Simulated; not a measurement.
# CaMnO3: a trial structure relaxed, part 2 of 3

Where does CaMnO3 go from the start given, structure listed in a database for this formula (Pm-3m, No. 221)?

DFT PBE, scalar-relativistic, plane waves, PAW. Earlier steps stand in the parts before.

### Step 3. Coarse relaxation

input.yaml

```yaml
crystal:
  lattice:
    - [3.801716, 0.0, 0.0]
    - [0.0, 3.801716, 0.0]
    - [0.0, 0.0, 3.801716]
  atoms:
    - { symbol: Ca, position: [0.5, 0.5, 0.5] }
    - { symbol: Mn, position: [0.0, 0.0, 0.0], spin: 2.61 }
    - { symbol: O, position: [0.5, 0.0, 0.0] }
    - { symbol: O, position: [0.0, 0.5, 0.0] }
    - { symbol: O, position: [0.0, 0.0, 0.5] }
basis:
  ecutwfc: 420
kpoints:
  mp_grid: { grid: [4, 4, 4] }
hamiltonian:
  xc: pbe
scf:
  occupations: { method: gaussian, width: 0.1 }
  lower_state_search: "off"
output:
  forces: true
  stress: true
  eigenvalues: true
  populations: true
magnetization:
  spin_polarized: true
relax:
  adjacent_minimum: "off"
  f_tol: 0.04
  max_steps: 70
  cell: { stress_tol: 0.4 }
```

Command:

```sh
$ dft run input.yaml --threads 1 --pin off --max-ram 2560MiB --backend cpu --events-out ev --progress --plain --runs-dir out
```

What it wrote:

```text
Warning: RAYON_NUM_THREADS=1 ignored (pool sized by the plan → 1); use --threads N
Engine: dft, aarch64-unknown-linux-gnu
Pseudopotentials: kind: paw
Pseudopotential: Ca, paw, valence charge 10, recommended cutoff 420 eV (normal), Ca.paw
Pseudopotential: Mn, paw, valence charge 15, recommended cutoff 420 eV (normal), Mn.paw
Pseudopotential: O, paw, valence charge 6, recommended cutoff 420 eV (normal), O.paw
Functional definition: PBE
  parameter kappa = 0.804
  parameter beta = 0.06672455060314922
  exchange = pbe_x(kappa = kappa, mu = beta*pi^2/3)
  correlation = pbe_c(beta = beta)
Crystal: 5 atoms, lattice volume = 54.946 Å³
Basis set: ecut = 420 eV, 1045 PW (Γ), exchange–correlation on 54×54×54 points (8 copies of the dense FFT grid, shifted against one another)
Bands: 28, of which v1, the nominal top of the filled ones, is band 22 counted from 1 (21 counted from 0)
Symmetry: 48 space group operations
Space group: Pm-3m (ITA 221), of the structure as read, at distance tolerance 3.8e-5 Å
Magnetic group: BNS 221.92 (UNI 1594), of the structure as read, at distance tolerance 3.8e-5 Å
k-points: 10 of 64
Non-local potential: Ca, projectors of the file, l = 0: 3, l = 1: 2, l = 2: 2
Non-local potential: Mn, projectors of the file, l = 0: 3, l = 1: 2, l = 2: 3, l = 3: 1
Non-local potential: O, projectors of the file, l = 0: 2, l = 1: 2, l = 2: 1
PAW form: soft (Blöchl's): semilocal exchange-correlation on the pseudo side does not see the compensation charge
PAW one-centre angular grid: Ca, 110 points (default); XC on 64 Gauss nodes
PAW one-centre angular grid: Mn, 590 points (default); XC on 64 Gauss nodes
PAW one-centre angular grid: O, 110 points (default); XC on 64 Gauss nodes
Initial density: superposition of atomic densities (chi_scale 0.1, normalization cell, long waves kept (reshape's long-wave potential 0.00 eV rms))
Starting moments: Σ|m| = 2.61 μB on 1 of 5 sites
Initial wavefunctions: pseudopotential atomic-orbital guess
Functional: x = pbe(κ = 0.804, μ = 0.2195149727645171), c = pbe(β = 0.06672455060314922)
SCF iter   1: F=—  HF=-7422.744394 eV  |F-HF|=—  |Δ(HF+E_count)|=         —  Δρ=9.95e-2 (↑9.95e-2 ↓8.96e-2)  dr2=1.82e1  dr2_m=1.74e-1  M=3.000 μB ∫|m|=3.038 μB  β_m=1.00  ethr=3.10e-3  ⟨swp⟩=6.3  Hψ=2434  notcnv=0
preconditioner: auto → Kerker (q_TF=auto, 2.619 Å⁻¹)  [metal: Δε(μ)=0.095 eV  Ē_g=12.132 eV  σ=0.100 eV  W_gap=0.42  n_scr=18 (ndim 8)  ℏωp=28.8 eV  f_vac=0.000  D(μ)=2.74/eV (n_scr^D=26)]
spin=Collinear: Kerker preconditioning applied to the charge; magnetization (m = ρ↑ − ρ↓) channel mixes plain (no charge-response kernel on spin).
SCF iter   2: F=—  HF=-7421.959442 eV  |F-HF|=—  |Δ(HF+E_count)|=   7.85e-1  Δρ=6.23e-2 (↑4.42e-2 ↓6.23e-2)  dr2=4.63e0  dr2_m=2.22e-1  M=2.999 μB ∫|m|=3.091 μB  β_m=1.00  ethr=3.10e-3  ⟨swp⟩=3.1  Hψ=1329  notcnv=0  defer=32
SCF iter   3: F=—  HF=-7421.493612 eV  |F-HF|=—  |Δ(HF+E_count)|=   4.66e-1  Δρ=2.68e-2 (↑2.33e-2 ↓2.68e-2)  dr2=1.22e0  dr2_m=5.19e-3  M=3.000 μB ∫|m|=3.123 μB  β_m=1.00  ethr=3.10e-3  ⟨swp⟩=2.7  Hψ=1112  notcnv=0  defer=35
SCF iter   4: F=—  HF=-7421.979091 eV  |F-HF|=—  |Δ(HF+E_count)|=   4.85e-1  Δρ=6.20e-2 (↑5.34e-2 ↓6.20e-2)  dr2=6.54e0  dr2_m=4.47e-2  M=3.032 μB ∫|m|=3.144 μB  β_m=0.30  ethr=2.83e-3  ⟨swp⟩=3.0  Hψ=1228  notcnv=0  defer=36
SCF iter   5: F=—  HF=-7421.540322 eV  |F-HF|=—  |Δ(HF+E_count)|=   4.39e-1  Δρ=1.31e-2 (↑7.24e-3 ↓1.31e-2)  dr2=2.14e-1  dr2_m=6.68e-3  M=3.000 μB ∫|m|=3.125 μB  β_m=1.00  ethr=2.83e-3  ⟨swp⟩=2.9  Hψ=1160  notcnv=0  defer=37
SCF iter   6: F=—  HF=-7421.542670 eV  |F-HF|=—  |Δ(HF+E_count)|=   2.35e-3  Δρ=3.51e-3 (↑3.51e-3 ↓3.50e-3)  dr2=2.74e-2  dr2_m=4.56e-5  M=3.000 μB ∫|m|=3.128 μB  β_m=1.00  ethr=4.97e-4  ⟨swp⟩=2.0  Hψ=750  notcnv=0  defer=39
SCF iter   7: F=—  HF=-7421.564246 eV  |F-HF|=—  |Δ(HF+E_count)|=   2.16e-2  Δρ=2.86e-3 (↑2.86e-3 ↓2.84e-3)  dr2=1.77e-2  dr2_m=7.07e-6  M=3.002 μB ∫|m|=3.128 μB  β_m=0.30  ethr=6.37e-5  ⟨swp⟩=1.9  Hψ=592  notcnv=0  defer=39
Mixer restart at iter 7: flushing history
spin-set hold released at iteration 7 (site moments contracting): the magnetisation degrees of freedom join the quasi-Newton model from the next iteration; the mixer history was flushed
SCF iter   8: F=—  HF=-7421.571374 eV  |F-HF|=—  |Δ(HF+E_count)|=   7.13e-3  Δρ=1.57e-3 (↑1.57e-3 ↓1.35e-3)  dr2=2.34e-3  dr2_m=2.94e-4  M=3.018 μB ∫|m|=3.143 μB  β_m=0.36  ethr=4.12e-5  ⟨swp⟩=2.0  Hψ=708  notcnv=0  defer=39
SCF iter   9: F=—  HF=-7421.577194 eV  |F-HF|=—  |Δ(HF+E_count)|=   5.82e-3  Δρ=7.45e-4 (↑7.45e-4 ↓6.61e-4)  dr2=4.51e-4  dr2_m=1.34e-4  M=3.017 μB ∫|m|=3.141 μB  β_m=0.51  ethr=5.43e-6  ⟨swp⟩=2.4  Hψ=881  notcnv=0  defer=39
SCF iter  10: F=—  HF=-7421.581697 eV  |F-HF|=—  |Δ(HF+E_count)|=   4.50e-3  Δρ=5.34e-4 (↑5.34e-4 ↓4.19e-4)  dr2=1.13e-4  dr2_m=8.98e-5  M=3.030 μB ∫|m|=3.150 μB  β_m=0.72  ethr=1.05e-6  ⟨swp⟩=2.0  Hψ=969  notcnv=0  defer=39
SCF iter  11: F=—  HF=-7421.581885 eV  |F-HF|=—  |Δ(HF+E_count)|=   1.89e-4  Δρ=1.43e-4 (↑1.43e-4 ↓1.24e-4)  dr2=1.87e-5  dr2_m=6.23e-6  M=3.034 μB ∫|m|=3.153 μB  β_m=0.86  ethr=2.62e-7  ⟨swp⟩=2.0  Hψ=956  notcnv=0  defer=39
SCF iter  12: F=—  HF=-7421.581452 eV  |F-HF|=—  |Δ(HF+E_count)|=   4.33e-4  Δρ=4.18e-5 (↑4.18e-5 ↓3.35e-5)  dr2=2.67e-6  dr2_m=3.81e-7  M=3.035 μB ∫|m|=3.154 μB  β_m=0.93  ethr=4.35e-8  ⟨swp⟩=2.0  Hψ=956  notcnv=0  defer=39
SCF iter  13: F=—  HF=-7421.581452 eV  |F-HF|=—  |Δ(HF+E_count)|=   4.25e-8  Δρ=3.84e-5 (↑3.51e-5 ↓3.84e-5)  dr2=2.34e-6  dr2_m=9.87e-8  M=3.036 μB ∫|m|=3.154 μB  β_m=0.96  ethr=6.22e-9  ⟨swp⟩=2.0  Hψ=784  notcnv=0  defer=39
SCF iter  14: F=-7421.581452 eV  HF=-7421.581452 eV  |F-HF|=3.25e-9  |Δ(HF+E_count)|=   2.83e-7  Δρ=6.12e-6 (↑6.12e-6 ↓4.14e-6)  dr2=6.38e-9  dr2_m=1.16e-8  M=3.036 μB ∫|m|=3.154 μB  ethr=2.33e-10  ⟨swp⟩=7.6  Hψ=2418  notcnv=0
SCF 1 converged in 14 iterations: F = -7421.581452 eV  dr2 = 6.38e-9
relax step   1: F+E_penalty+E_count = -7421.58145159 eV  Δ(F+E_penalty+E_count) = +0.000e0 eV  max|allowed force component| = 1.053e-29 eV/Å  Δτ_max = 0.0000 Å  P = -4.109 GPa  Ω = 54.946 Å³  (14 SCF iters, dr2 threshold 1.00e-7 eV, accepted)
Crystal: 5 atoms, lattice volume = 54.073 Å³
Basis set: ecut = 420 eV, 1021 PW (Γ), exchange–correlation on 54×54×54 points (8 copies of the dense FFT grid, shifted against one another)
Initial density: handed on by an earlier stage of this run
Starting moments: Σ|m| = 2.61 μB on 1 of 5 sites; this step starts from the density that it was given
Initial wavefunctions: those handed on with the density
iter 1 solved again at ethr=8.97e-6 eV; its pass at ethr=3.10e-3 eV (dr2=3.86e-3 eV) is discarded
SCF iter   1: F=—  HF=-7421.600776 eV  |F-HF|=—  |Δ(HF+E_count)|=         —  Δρ=1.83e-3 (↑1.83e-3 ↓1.38e-3)  dr2=3.73e-3  dr2_m=2.67e-4  M=3.010 μB ∫|m|=3.126 μB  β_m=0.30  ethr=8.97e-6  ⟨swp⟩=1.0  Hψ=2659  notcnv=0
preconditioner: auto → Kerker (q_TF=auto, 2.626 Å⁻¹)  [metal: Δε(μ)=0.071 eV  Ē_g=13.045 eV  σ=0.100 eV  W_gap=0.39  n_scr=18 (ndim 8)  ℏωp=29.0 eV  f_vac=0.000  D(μ)=2.85/eV (n_scr^D=26)]
spin=Collinear: Kerker preconditioning applied to the charge; magnetization (m = ρ↑ − ρ↓) channel mixes plain (no charge-response kernel on spin).
SCF iter   2: F=—  HF=-7421.600396 eV  |F-HF|=—  |Δ(HF+E_count)|=   3.81e-4  Δρ=6.25e-4 (↑3.90e-4 ↓6.25e-4)  dr2=2.43e-4  dr2_m=7.08e-5  M=3.017 μB ∫|m|=3.132 μB  β_m=0.31  ethr=8.68e-6  ⟨swp⟩=1.6  Hψ=622  notcnv=0
SCF iter   3: F=—  HF=-7421.600365 eV  |F-HF|=—  |Δ(HF+E_count)|=   3.10e-5  Δρ=4.81e-4 (↑4.81e-4 ↓3.74e-4)  dr2=1.23e-4  dr2_m=5.92e-5  M=3.015 μB ∫|m|=3.130 μB  β_m=0.54  ethr=5.65e-7  ⟨swp⟩=1.7  Hψ=703  notcnv=0
SCF iter   4: F=—  HF=-7421.600389 eV  |F-HF|=—  |Δ(HF+E_count)|=   2.44e-5  Δρ=1.27e-4 (↑7.96e-5 ↓1.27e-4)  dr2=1.46e-5  dr2_m=2.47e-6  M=3.015 μB ∫|m|=3.129 μB  β_m=0.62  ethr=2.85e-7  ⟨swp⟩=2.0  Hψ=882  notcnv=0
SCF iter   5: F=—  HF=-7421.600392 eV  |F-HF|=—  |Δ(HF+E_count)|=   3.23e-6  Δρ=4.65e-5 (↑4.32e-5 ↓4.65e-5)  dr2=3.31e-6  dr2_m=1.52e-7  M=3.015 μB ∫|m|=3.128 μB  β_m=0.81  ethr=3.40e-8  ⟨swp⟩=2.5  Hψ=865  notcnv=0
SCF iter   6: F=-7421.600393 eV  HF=-7421.600393 eV  |F-HF|=1.88e-7  |Δ(HF+E_count)|=   8.11e-7  Δρ=1.69e-5 (↑1.27e-5 ↓1.69e-5)  dr2=3.89e-7  dr2_m=3.54e-9  M=3.014 μB ∫|m|=3.128 μB  ethr=1.16e-9  ⟨swp⟩=2.5  Hψ=1784  notcnv=0
SCF 2 converged in 6 iterations: F = -7421.600393 eV  dr2 = 3.89e-7
relax step   2: F+E_penalty+E_count = -7421.60039306 eV  Δ(F+E_penalty+E_count) = -1.894e-2 eV  max|allowed force component| = 4.234e-29 eV/Å  Δτ_max = 0.0000 Å  P = -1.430 GPa  Ω = 54.073 Å³  energy of the carried Pulay correction = +3.730e-3 eV  (6 SCF iters, dr2 threshold 5.00e-7 eV, accepted)
Crystal: 5 atoms, lattice volume = 53.618 Å³
iter 1 solved again at ethr=2.23e-6 eV; its pass at ethr=3.10e-3 eV (dr2=9.58e-4 eV) is discarded
SCF iter   1: F=—  HF=-7421.604399 eV  |F-HF|=—  |Δ(HF+E_count)|=         —  Δρ=8.84e-4 (↑8.84e-4 ↓6.37e-4)  dr2=8.80e-4  dr2_m=3.79e-5  M=3.006 μB ∫|m|=3.118 μB  β_m=0.30  ethr=2.23e-6  ⟨swp⟩=2.0  Hψ=2636  notcnv=0
preconditioner: auto → Kerker (q_TF=auto, 2.630 Å⁻¹)  [metal: Δε(μ)=0.069 eV  Ē_g=13.084 eV  σ=0.100 eV  W_gap=0.38  n_scr=18 (ndim 8)  ℏωp=29.1 eV  f_vac=0.000  D(μ)=2.81/eV (n_scr^D=26)]
spin=Collinear: Kerker preconditioning applied to the charge; magnetization (m = ρ↑ − ρ↓) channel mixes plain (no charge-response kernel on spin).
SCF iter   2: F=—  HF=-7421.604306 eV  |F-HF|=—  |Δ(HF+E_count)|=   9.34e-5  Δρ=2.81e-4 (↑2.27e-4 ↓2.81e-4)  dr2=6.32e-5  dr2_m=1.48e-5  M=3.009 μB ∫|m|=3.120 μB  β_m=0.31  ethr=2.05e-6  ⟨swp⟩=1.6  Hψ=658  notcnv=0
SCF iter   3: F=—  HF=-7421.604291 eV  |F-HF|=—  |Δ(HF+E_count)|=   1.50e-5  Δρ=2.33e-4 (↑2.33e-4 ↓1.68e-4)  dr2=3.42e-5  dr2_m=1.08e-5  M=3.008 μB ∫|m|=3.119 μB  β_m=0.56  ethr=1.47e-7  ⟨swp⟩=1.8  Hψ=727  notcnv=0
SCF iter   4: F=—  HF=-7421.604297 eV  |F-HF|=—  |Δ(HF+E_count)|=   5.84e-6  Δρ=7.45e-5 (↑4.27e-5 ↓7.45e-5)  dr2=5.05e-6  dr2_m=7.53e-7  M=3.008 μB ∫|m|=3.119 μB  β_m=0.66  ethr=7.95e-8  ⟨swp⟩=2.0  Hψ=889  notcnv=0
SCF iter   5: F=—  HF=-7421.604298 eV  |F-HF|=—  |Δ(HF+E_count)|=   1.15e-6  Δρ=2.01e-5 (↑1.95e-5 ↓2.01e-5)  dr2=5.97e-7  dr2_m=3.32e-8  M=3.008 μB ∫|m|=3.118 μB  β_m=0.83  ethr=1.17e-8  ⟨swp⟩=2.3  Hψ=861  notcnv=0
SCF iter   6: F=-7421.604298 eV  HF=-7421.604298 eV  |F-HF|=1.98e-8  |Δ(HF+E_count)|=   2.45e-7  Δρ=7.40e-6 (↑5.22e-6 ↓7.40e-6)  dr2=6.83e-8  dr2_m=9.69e-10  M=3.008 μB ∫|m|=3.118 μB  ethr=1.16e-9  ⟨swp⟩=4.2  Hψ=1907  notcnv=0
SCF 3 converged in 6 iterations: F = -7421.604298 eV  dr2 = 6.83e-8
relax step   3: F+E_penalty+E_count = -7421.60429816 eV  Δ(F+E_penalty+E_count) = -3.905e-3 eV  max|allowed force component| = 1.828e-29 eV/Å  Δτ_max = 0.0000 Å  P = +0.075 GPa  Ω = 53.618 Å³  energy of the carried Pulay correction = +5.698e-3 eV  (6 SCF iters, dr2 threshold 5.00e-7 eV, accepted)
Initial wavefunctions: pseudopotential atomic-orbital guess (no wavefunctions were taken with the density)
iter 1 solved again at ethr=4.52e-7 eV; its pass at ethr=3.10e-3 eV (dr2=1.94e-4 eV) is discarded
SCF iter   1: F=—  HF=-7421.600121 eV  |F-HF|=—  |Δ(HF+E_count)|=         —  Δρ=8.78e-5 (↑8.78e-5 ↓8.41e-5)  dr2=2.22e-6  dr2_m=4.31e-8  M=3.008 μB ∫|m|=3.118 μB  β_m=0.30  ethr=4.52e-7  ⟨swp⟩=3.0  Hψ=3706  notcnv=0
preconditioner: auto → Kerker (q_TF=auto, 2.630 Å⁻¹)  [metal: Δε(μ)=0.073 eV  Ē_g=13.079 eV  σ=0.100 eV  W_gap=0.39  n_scr=18 (ndim 8)  ℏωp=29.1 eV  f_vac=0.000  D(μ)=2.82/eV (n_scr^D=26)]
spin=Collinear: Kerker preconditioning applied to the charge; magnetization (m = ρ↑ − ρ↓) channel mixes plain (no charge-response kernel on spin).
SCF iter   2: F=—  HF=-7421.600125 eV  |F-HF|=—  |Δ(HF+E_count)|=   4.06e-6  Δρ=6.03e-5 (↑6.03e-5 ↓5.74e-5)  dr2=1.09e-6  dr2_m=2.63e-8  M=3.008 μB ∫|m|=3.118 μB  β_m=0.52  ethr=5.17e-9  ⟨swp⟩=2.2  Hψ=842  notcnv=0
SCF iter   3: F=—  HF=-7421.600127 eV  |F-HF|=—  |Δ(HF+E_count)|=   1.78e-6  Δρ=2.84e-5 (↑2.84e-5 ↓2.72e-5)  dr2=6.07e-7  dr2_m=7.04e-9  M=3.008 μB ∫|m|=3.118 μB  β_m=0.49  ethr=2.53e-9  ⟨swp⟩=2.2  Hψ=823  notcnv=0
SCF iter   4: F=—  HF=-7421.600127 eV  |F-HF|=—  |Δ(HF+E_count)|=   1.87e-7  Δρ=7.48e-6 (↑7.48e-6 ↓7.31e-6)  dr2=3.89e-8  dr2_m=4.44e-10  M=3.008 μB ∫|m|=3.118 μB  β_m=0.58  ethr=1.41e-9  ⟨swp⟩=2.4  Hψ=934  notcnv=0
SCF iter   5: F=—  HF=-7421.600127 eV  |F-HF|=—  |Δ(HF+E_count)|=   2.41e-8  Δρ=2.06e-6 (↑1.36e-6 ↓2.06e-6)  dr2=7.43e-9  dr2_m=1.40e-10  M=3.008 μB ∫|m|=3.118 μB  β_m=0.76  ethr=9.05e-11  ⟨swp⟩=2.0  Hψ=754  notcnv=0
SCF iter   6: F=-7421.600127 eV  HF=-7421.600127 eV  |F-HF|=8.19e-11  |Δ(HF+E_count)|=  1.57e-10  Δρ=5.36e-7 (↑5.36e-7 ↓4.54e-7)  dr2=5.12e-10  dr2_m=6.28e-12  M=3.008 μB ∫|m|=3.118 μB  ethr=7.44e-12  ⟨swp⟩=3.2  Hψ=1552  notcnv=0
SCF 4 converged in 6 iterations: F = -7421.600127 eV  dr2 = 5.12e-10
relax step   4: F+E_penalty+E_count = -7421.60012703 eV  Δ(F+E_penalty+E_count) = +4.171e-3 eV  max|allowed force component| = 2.271e-29 eV/Å  Δτ_max = 0.0000 Å  P = -0.099 GPa  Ω = 53.618 Å³  stress off target by 9.92e-2 GPa  SCF on the basis re-selected at this cell (its energy is not comparable with the rows above)  (6 SCF iters)
basis re-selected at this cell: Δ(F+E_penalty+E_count) = +4.171e-3 eV, ΔP = -0.174 GPa vs the last step (what re-selecting the basis moved, of the pressure what is left beyond the Pulay correction that the steps carried, after the strain that the cell walked since its last selection, with what the two solves' SCF thresholds leave and, on support functions, any second-order correction that the steps lacked; it is no measure of the basis error at this ecutwfc). This SCF's stress stands 9.92e-2 GPa from its target on what of the cell is left free (relax.cell.stress_tol is 4.00e-1 GPa) and its largest allowed force component is 2.27e-29 eV/Å (relax.f_tol is 4.00e-2 eV/Å): within both
SCF converged after 6 iterations
Magnetization: 3.0081 μB (23.0040 up, 19.9960 down)
Absolute magnetization: 3.1309 μB (∫|ρ↑−ρ↓|, with the PAW one-centre terms)
Spin contamination: 0.0425 ħ² per cell (⟨S²⟩ above its minimum at these occupations)
Per-site moments (μB) at R_I (Å): [(0.01190156250509421, 1.0998824559809732), (2.3704180813052615, 0.7777343431322605), (0.07383925187290576, 0.7777343431322605), (0.0738392518729054, 0.7777343431322605), (0.07383925187290576, 0.7777343431322605)]
Free energy (F): -7421.600127 eV
Harris-Foulkes:  -7421.600127 eV  (|F-HF|=8.19e-11)
Internal energy: -7421.586051 eV  (E = F + TS)
E sigma→0 (E₀):  -7421.593089 eV
Entropy (-TS):   -0.014076 eV (-2.815 meV/atom)
Fermi energy:    10.237968 eV
--- Per-component energies (eV) ---
  E_band       = -377.212965
  E_kinetic    = 1105.128657
  E_local      = -3785.458679  (includes V_loc(G=0)·N_el)
  E_nonlocal   = 444.281678
  E_hartree    = 1459.879354
  E_xc         = -473.790743
  E_vxc        = -601.272634  (∫ρ·V_xc dr)
  E_paw        = -2626.998173  (= ΣΔE_a)
  E_vpaw       = -459.658089  (= ΣTr[D̂ρ^β])
  E_aug_tail   = 0.007402  (compensation charges beyond the density's cutoff)
  E_ewald      = -3544.635549
  E_smearing   = -0.014076  (= −TS)
  E_closure    = 0.000000  (closes the sum)
  Σ components = -7421.600127   (vs F -7421.600127, Δ=0.00e0)
--- Forces (eV/Å), atoms counted from 1 ---
  atom   1  Ca     0.00000000     0.00000000     0.00000000
  atom   2  Mn     0.00000000    -0.00000000     0.00000000
  atom   3  O     -0.00000000     0.00000000     0.00000000
  atom   4  O      0.00000000    -0.00000000     0.00000000
  atom   5  O      0.00000000    -0.00000000     0.00000000
  max |Σ_I F_I| component: 3.53e-29 eV/Å
--- Stress (GPa, compression-positive) ---
       -0.099150       0.000000      -0.000000
        0.000000      -0.099150       0.000000
       -0.000000       0.000000      -0.099150
  P = ⅓ Tr σ = -0.0992 GPa (-0.992 kbar)
--- Band table (eV; the first three rows and the last of 20) ---
  k-point 0 ↑: bands = ["-71.1939", "-39.8888", "-39.8888", "-39.8888", "-28.8986", "-9.8682", "-9.8682", "-9.8682", "-8.4419", "-6.8323", "-6.8323", "5.8255", "5.8255", "5.8255", "7.7394", "7.7394", "7.7394", "8.6241", "8.6241", "8.6241", "9.2881", "9.2881", "9.2881", "9.9766", "9.9766", "15.0000", "15.0000", "16.0120"]
  k-point 1 ↑: bands = ["-71.1939", "-39.8917", "-39.8885", "-39.8885", "-28.8936", "-10.1185", "-9.8588", "-9.8588", "-7.9951", "-6.8182", "-6.8090", "4.9312", "5.8540", "5.8540", "6.8850", "6.8850", "7.7053", "7.7588", "8.1732", "8.9383", "8.9383", "9.7678", "9.7678", "9.9843", "11.7867", "15.6873", "15.7745", "16.6440"]
  k-point 2 ↑: bands = ["-71.1938", "-39.8946", "-39.8883", "-39.8883", "-28.8885", "-10.3120", "-9.8494", "-9.8494", "-7.4433", "-6.9576", "-6.7856", "4.1482", "6.1186", "6.1186", "6.1328", "6.1328", "6.9945", "7.7782", "7.7910", "8.9072", "8.9072", "9.9888", "10.2705", "10.2705", "12.6640", "16.5055", "16.5274", "16.6427"]
  k-point 9 ↓: bands = ["-68.1247", "-36.9105", "-36.9105", "-36.9105", "-28.8607", "-9.9582", "-9.9582", "-9.9582", "-6.7070", "-6.7070", "-6.7070", "3.8287", "5.0293", "5.0293", "5.4791", "5.4791", "5.4791", "10.1294", "10.1294", "10.1294", "12.9403", "12.9403", "12.9403", "16.0477", "16.0477", "16.2042", "16.2042", "16.2042"]
--- Relaxed structure (3 steps of the walk, 3 accepted, 1 SCFs on fresh bases) ---
  F+E_penalty+E_count = -7421.60012703 eV   max|allowed force component| = 2.271e-29 eV/Å   (the final SCF, on the basis selected at the relaxed cell)
  cell:  # Å, volume = 53.6182 Å³
    - [3.7708331788230818, 2.8888949165808538e-34, 6.419766481290786e-35]
    - [2.8888949165808538e-34, 3.7708331788230818, 0.0]
    - [6.419766481290786e-35, 0.0, 3.7708331788230818]
  atoms:
    - { symbol: Ca, position: [0.49999999999999994, 0.49999999999999994, 0.49999999999999994] }
    - { symbol: Mn, position: [8.839025635135757e-37, -1.5831090692114008e-37, -3.9577726731244913e-38] }
    - { symbol: O, position: [0.49999999999999994, -2.638515112729011e-38, -1.7150348243678865e-37] }
    - { symbol: O, position: [9.234802906528998e-38, 0.49999999999999994, 2.6385151150323723e-38] }
    - { symbol: O, position: [9.234802905185801e-38, -2.6385151127286454e-38, 0.49999999999999994] }
--- Löwdin populations: 5 sites ---
  site symbol       q [e]    m [muB]
     0     Ca      8.3001     0.0168
     1     Mn     13.7019     2.6056
     2      O      6.8795     0.1172
     3      O      6.8795     0.1172
     4      O      6.8795     0.1172
  spilling = 0.008359 (of n_electrons = 43.000000)
```

Wall time 8.4 s (1 thread of Arm Neoverse V2, shared host); peak memory 0.32 GiB.

Step by step:

```
step  energy from step 1 (eV/cell)  largest force component (eV/Å)  pressure (GPa)  volume (Å³)
   1                        0.0000                          0.0000           -4.11        54.95
   2                       -0.0189                          0.0000           -1.43        54.07
   3                       -0.0228                          0.0000            0.07        53.62
   4                       -0.0187                          0.0000           -0.10        53.62
```

Step 1 is the start. Step 4 repeats the geometry before it on a plane-wave basis chosen anew for that cell, so its energy need not be comparable with the rows above.

|  | before | after | change |
| --- | --- | --- | --- |
| a (Å) | 3.802 | 3.771 | -0.8 % |
| b (Å) | 3.802 | 3.771 | -0.8 % |
| c (Å) | 3.802 | 3.771 | -0.8 % |
| volume (Å³/atom) | 10.99 | 10.72 | -2.4 % |
| shortest distance (Å) | 1.901 | 1.885 | -0.8 % |
| space group (0.01 Å) | Pm-3m | Pm-3m | same |

Forces and stress were held to the start's 48 operations: a distortion of lower symmetry was not tested.

Per atom:

```tsv
atom	moment in the atom's sphere (μB)	Löwdin electrons
Ca1	0.01	8.30
Mn2	2.37	13.70
O3	0.07	6.88
O4	0.07	6.88
O5	0.07	6.88
```

The Löwdin counts miss 0.36 of the 43 electrons, which the atomic orbitals do not span, so they are no charges.

[end of part 2 of 3]
